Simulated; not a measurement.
# InSe: response to strain, part 2 of 2

InSe is deformed so: equal xx and yy strain of +1 %. What stress and forces result, by LAPW, PAW and all-electron datasets made for the crystal?

DFT PBE; a database cell (COD). «Crystal datasets» are all-electron PAW datasets made for this crystal.

### 5 Datasets made for this crystal

input.yaml reads:

```yaml
crystal:
  lattice:
    - [5.9265817034, -2.07555, 0.0]
    - [5.9265817034, 2.07555, 0.0]
    - [-1.6154098532, 0.0, 4.3236564064]
  atoms:
    - { symbol: In, position: [0.884, 0.884, 0.005] }
    - { symbol: In, position: [0.116, 0.116, 0.995] }
    - { symbol: Se, position: [0.66, 0.66, 0.642] }
    - { symbol: Se, position: [0.34, 0.34, 0.358] }
kpoints:
  mp_grid: { grid: [7, 7, 6] }
scf:
  occupations: { method: fermi_dirac, width: 0.02 }
hamiltonian:
  xc: pbe
  pseudopotentials: { kind: all_electron, datasets: crystal }
output:
  forces: true
  stress: true
  eigenvalues: true
  efg: { contact_densities: true }
```

On the command line:

```sh
> dft run input.yaml --threads 1 --pin off --max-ram 4096MiB --backend cpu --events-out ev --progress --plain --runs-dir out
```

Standard output:

```text
hamiltonian.pseudopotentials.datasets: crystal makes datasets for this crystal and solves the spheres of its atoms anew in each pass: cutoff 240.0 eV, the density's 960.0 eV; for an error of 0.50 meV an atom under PBE, 2.0 meV for the cell; an energy difference from a run of another recipe may be off by several times the error for the cell, under r2SCAN by more, where some 0.1 meV an atom stays at smaller errors; Se in spheres of 1.217 Å, 6 of its electrons in bands, 10 on its site; In in spheres of 1.376 Å, 13 of its electrons in bands, 8 on its site; only band paths and densities of states list, in semicore columns, the levels of the semicore shells that are solved separately: 3d of Se, 4s of In, 4p of In
In: output.efg is read without spin–orbit coupling, which moves field gradients at and beside such atoms by some per cent and up to a factor of two; PAW files take it under magnetization.noncollinear and magnetization.spin_orbit
Engine: dft
Pseudopotentials: kind: all_electron
Pseudopotential: In, paw, valence charge 21, recommended cutoff 240 eV (normal), Koelling and Harmon's equation, gaussian nucleus
Pseudopotential: Se, paw, valence charge 16, recommended cutoff 240 eV (normal), Koelling and Harmon's equation, gaussian nucleus
Functional definition: PBE
  parameter kappa = 0.804
  parameter beta = 0.06672455060314922
  exchange = pbe_x(kappa = kappa, mu = beta*pi^2/3)
  correlation = pbe_c(beta = beta)
Crystal: 4 atoms, lattice volume = 106.370 Å³
Basis set: ecut = 240 eV, 887 PW (Γ), exchange–correlation on 64×64×48 points (8 copies of the dense FFT grid, shifted against one another)
Bands: 23, of which v1, the nominal top of the filled ones, is band 19 counted from 1 (18 counted from 0)
Symmetry: 4 space group operations
Space group: C2/m (ITA 12), of the structure as read, at distance tolerance 4.7e-5 Å
k-points: 88 of 294
Non-local potential: In, projectors of the file, l = 0: 1, l = 1: 1, l = 2: 2
Non-local potential: Se, projectors of the file, l = 0: 1, l = 1: 1
PAW form: soft (Blöchl's): semilocal exchange-correlation on the pseudo side does not see the compensation charge
PAW one-centre angular grid: In, 590 points (default); XC on its mesh's 1869 points in the sphere
PAW one-centre angular grid: Se, 110 points (default); XC on its mesh's 1863 points in the sphere
Initial density: superposition of atomic densities (neutral atoms: chi_scale 0, normalization atom)
Initial wavefunctions: pseudopotential atomic-orbital guess
Functional: x = pbe(κ = 0.804, μ = 0.2195149727645171), c = pbe(β = 0.06672455060314922)
iter 1 solved again at ethr=4.79e-3 eV; its pass at ethr=1.00e-1 eV (dr2=1.82e0 eV) is discarded
SCF iter   1: F=—  HF=-452345.530256 eV  |F-HF|=—  |Δ(HF+E_count)|=         —  Δρ=2.94e-2  dr2=1.77e0  ethr=4.79e-3  ⟨swp⟩=3.2  Hψ=9968  notcnv=0
preconditioner: auto → Resta (q_TF=auto, 2.298 Å⁻¹)  ε∞=4.0  [insulator: Δε(μ)=1.131 eV  Ē_g=12.717 eV  σ=0.020 eV  W_gap=1.00  n_scr=24 (ndim 8)  ℏωp=22.2 eV  f_vac=0.000  D(μ)=0.00/eV (n_scr^D=0)  ε∞_Penn≈4.0]
SCF iter   2: F=—  HF=-452345.115483 eV  |F-HF|=—  |Δ(HF+E_count)|=   4.15e-1  Δρ=1.44e-2  dr2=2.95e-1  ethr=4.67e-3  ⟨swp⟩=3.1  Hψ=4483  notcnv=0  defer=1
iter 3 solved again at ethr=5.64e-5 eV; its pass at ethr=7.76e-4 eV (dr2=2.14e-2 eV) is discarded
SCF iter   3: F=—  HF=-452345.073970 eV  |F-HF|=—  |Δ(HF+E_count)|=   4.15e-2  Δρ=4.78e-3  dr2=2.16e-2  ethr=5.64e-5  ⟨swp⟩=2.5  Hψ=9554  notcnv=0  defer=11
SCF iter   4: F=—  HF=-452345.076424 eV  |F-HF|=—  |Δ(HF+E_count)|=   2.45e-3  Δρ=1.23e-3  dr2=1.39e-3  ethr=5.64e-5  ⟨swp⟩=3.2  Hψ=5078  notcnv=0  defer=11
SCF iter   5: F=—  HF=-452345.079472 eV  |F-HF|=—  |Δ(HF+E_count)|=   3.05e-3  Δρ=4.02e-4  dr2=1.66e-4  ethr=3.65e-6  ⟨swp⟩=3.1  Hψ=5198  notcnv=0  defer=7
SCF iter   6: F=—  HF=-452345.079630 eV  |F-HF|=—  |Δ(HF+E_count)|=   1.58e-4  Δρ=1.77e-4  dr2=3.65e-5  ethr=4.36e-7  ⟨swp⟩=3.0  Hψ=4840  notcnv=0  defer=2
SCF iter   7: F=—  HF=-452345.079668 eV  |F-HF|=—  |Δ(HF+E_count)|=   3.88e-5  Δρ=3.03e-5  dr2=1.44e-6  ethr=9.60e-8  ⟨swp⟩=3.0  Hψ=4437  notcnv=0  defer=2
SCF iter   8: F=—  HF=-452345.079671 eV  |F-HF|=—  |Δ(HF+E_count)|=   2.16e-6  Δρ=1.26e-5  dr2=1.97e-7  ethr=3.78e-9  ⟨swp⟩=3.0  Hψ=4642  notcnv=0  defer=1
SCF iter   9: F=-452345.079671 eV  HF=-452345.079671 eV  |F-HF|=1.58e-8  |Δ(HF+E_count)|=   1.66e-7  Δρ=4.56e-6  dr2=2.41e-8  ethr=5.19e-10  ⟨swp⟩=3.0  Hψ=5151  notcnv=0  defer=1
SCF 1 converged in 9 iterations: F = -452345.079670 eV  dr2 = 2.41e-8
  Residual-converged pass: ⟨swp⟩=3.2  Hψ=4217  notcnv=0  max |occ|·‖R‖ = 6.6e-6 eV (tolerance 6.7e-6 eV)  dr2=2.44e-8  dr2_onsite=1.51e-8  max |Δocc| = 4.9e-15
SCF converged after 9 iterations
Free energy (F): -452345.079670 eV
Harris-Foulkes:  -452345.079670 eV  (|F-HF|=1.58e-8)
Internal energy: -452345.079670 eV  (E = F + TS)
E sigma→0 (E₀):  -452345.079670 eV
Past the cutoff: the bands carry plane waves up to 1.75 times it, of which those up to 1.5 times it add -0.000352 eV an atom, each by itself; the spheres take 0.000437 eV an atom off the energy for waves past 1.75 times it
By the cutoff:   a pressure is off by up to 0.008 GPa (1.2 times the spheres' own share and the shells' term, over an atom's volume, and 0.004 GPa: a bound that held against runs at twice the plane waves)
Past the cutoffs: a stress includes 0.0026 GPa for waves and charges beyond them, in addition to the slope of what the spheres take
In the spheres:  the bands' charges fall short by 6.9e-7 e at most (sound up to 1e-3), those of shells solved beside the bands by 4.9e-8 e (sound up to 5e-4)
Fermi energy:    10.525594 eV
--- Per-component energies (eV) ---
  The terms above E_closure are by the made datasets' own strengths, without shells solved beside the bands.
--- Forces (eV/Å), atoms counted from 1 ---
  atom   1  In    -0.15279856     0.00000000     0.49092770
  atom   2  In     0.15279856    -0.00000000    -0.49092770
  atom   3  Se    -0.71422930     0.00000000    -0.06043996
  atom   4  Se     0.71422930    -0.00000000     0.06043996
  max |Σ_I F_I| component: 1.11e-16 eV/Å
--- Stress (GPa, compression-positive) ---
        3.465691       0.000000       2.157795
        0.000000       0.204510       0.000000
        2.157795       0.000000       1.278640
  P = ⅓ Tr σ = 1.6496 GPa (16.496 kbar)
  It holds what live shells' own plane waves past their cutoff add
--- PAW observables at the nuclei: V_zz in 10²¹ V/m², potentials from the cell's mean, atoms counted from 1 ---
  atom   1  In V_zz =   -18.069683   η = 0.0452   by run symmetry: allowed
            electrostatic potential = -7937.131589 V   contact ρ = 1132969.616989 e/Å³
  atom   2  In V_zz =   -18.069683   η = 0.0452   by run symmetry: allowed
            electrostatic potential = -7937.131589 V   contact ρ = 1132969.616989 e/Å³
  atom   3  Se V_zz =    +8.153766   η = 0.4021   by run symmetry: allowed
            electrostatic potential = -4711.334730 V   contact ρ = 262957.458447 e/Å³
  atom   4  Se V_zz =    +8.153766   η = 0.4021   by run symmetry: allowed
            electrostatic potential = -4711.334730 V   contact ρ = 262957.458447 e/Å³
--- Band table (eV; the first three rows and the last of 88) ---
  k-point 0: bands = ["-4.5531", "-4.5207", "-4.2406", "-4.2212", "-4.1832", "-4.1795", "-4.1584", "-4.0824", "-4.0704", "-3.9282", "-3.2352", "-1.3377", "5.5049", "6.1299", "6.1492", "7.4116", "7.8527", "8.4272", "8.9728", "12.7760"]
  k-point 1: bands = ["-4.5556", "-4.5217", "-4.2415", "-4.2155", "-4.1830", "-4.1828", "-4.1597", "-4.0776", "-4.0699", "-3.9281", "-3.1088", "-1.4590", "4.9316", "5.7847", "6.3977", "7.8954", "7.9644", "9.0334", "9.0877", "12.4666"]
  k-point 2: bands = ["-4.5585", "-4.5246", "-4.2433", "-4.2063", "-4.1886", "-4.1807", "-4.1627", "-4.0695", "-4.0690", "-3.9268", "-2.7627", "-1.7942", "4.2117", "5.2084", "7.1618", "8.2647", "8.7029", "9.0710", "9.6786", "11.6282"]
  k-point 87: bands = ["-4.6037", "-4.3583", "-4.3451", "-4.2945", "-4.2324", "-4.1594", "-4.1542", "-4.1204", "-4.0041", "-3.9072", "-2.4627", "-1.8199", "3.9503", "4.8743", "7.1890", "7.6176", "8.7955", "8.8804", "9.8318", "11.8744"]
```

Wall time 31 s (1 thread of Arm Neoverse V1, shared host); peak memory 0.79 GiB.

Result: pressure 1.65 GPa; gap on the k mesh 0.88 eV; largest force 0.717 eV/Å; Vzz In1 -18.07 (η = 0.05), Se3 8.15 (η = 0.40) (10²¹ V/m²).

### 6 Stress and forces compared

Stress (GPa, compression positive):

| method | xx | yy | zz | yz | xz | xy |
| --- | --- | --- | --- | --- | --- | --- |
| LAPW | 3.47 | 0.21 | 1.28 | 0.00 | 2.16 | 0.00 |
| PAW | 3.46 | 0.20 | 1.27 | 0.00 | 2.16 | 0.00 |
| crystal datasets | 3.47 | 0.20 | 1.28 | 0.00 | 2.16 | 0.00 |

Forces (eV/Å):

| atom | LAPW x | LAPW y | LAPW z | PAW x | PAW y | PAW z | crystal datasets x | crystal datasets y | crystal datasets z |
| --- | --- | --- | --- | --- | --- | --- | --- | --- | --- |
| In1 | -0.153 | 0.000 | 0.491 | -0.153 | 0.000 | 0.491 | -0.153 | 0.000 | 0.491 |
| In2 | 0.153 | 0.000 | -0.491 | 0.153 | 0.000 | -0.491 | 0.153 | 0.000 | -0.491 |
| Se3 | -0.714 | 0.000 | -0.060 | -0.714 | 0.000 | -0.060 | -0.714 | 0.000 | -0.060 |
| Se4 | 0.714 | 0.000 | 0.060 | 0.714 | 0.000 | 0.060 | 0.714 | 0.000 | 0.060 |

| method | pressure (GPa) | gap on the k mesh (eV) | largest force (eV/Å) | Vzz In1 (10²¹ V/m²) | Vzz Se3 (10²¹ V/m²) | SCF cycles, all passes |
| --- | --- | --- | --- | --- | --- | --- |
| LAPW | 1.65 | 0.88 | 0.717 | – | – | 9 |
| PAW | 1.64 | 0.87 | 0.717 | -18.07 | 8.09 | 7 |
| crystal datasets | 1.65 | 0.88 | 0.717 | -18.07 | 8.15 | 9 |

### 7 Outcome

This closing draws on all 2 parts.

```
                                 quantity                                           value
                                 pressure  LAPW 1.65, PAW 1.64, crystal datasets 1.65 GPa
largest shear or deviatoric stress (LAPW)                                        2.16 GPa
```

What this shows: The largest part of the stress beyond the pressure is 2.16 GPa in size, in the xz component; the atoms are carried along and not relaxed. No run of the undeformed cell stands beside it, so the pressure holds what the given cell had before the change. PAW: stress within 0.01 GPa of LAPW, forces within 1 meV/Å. Crystal datasets: stress within 0.01 GPa of LAPW, forces within 1 meV/Å.
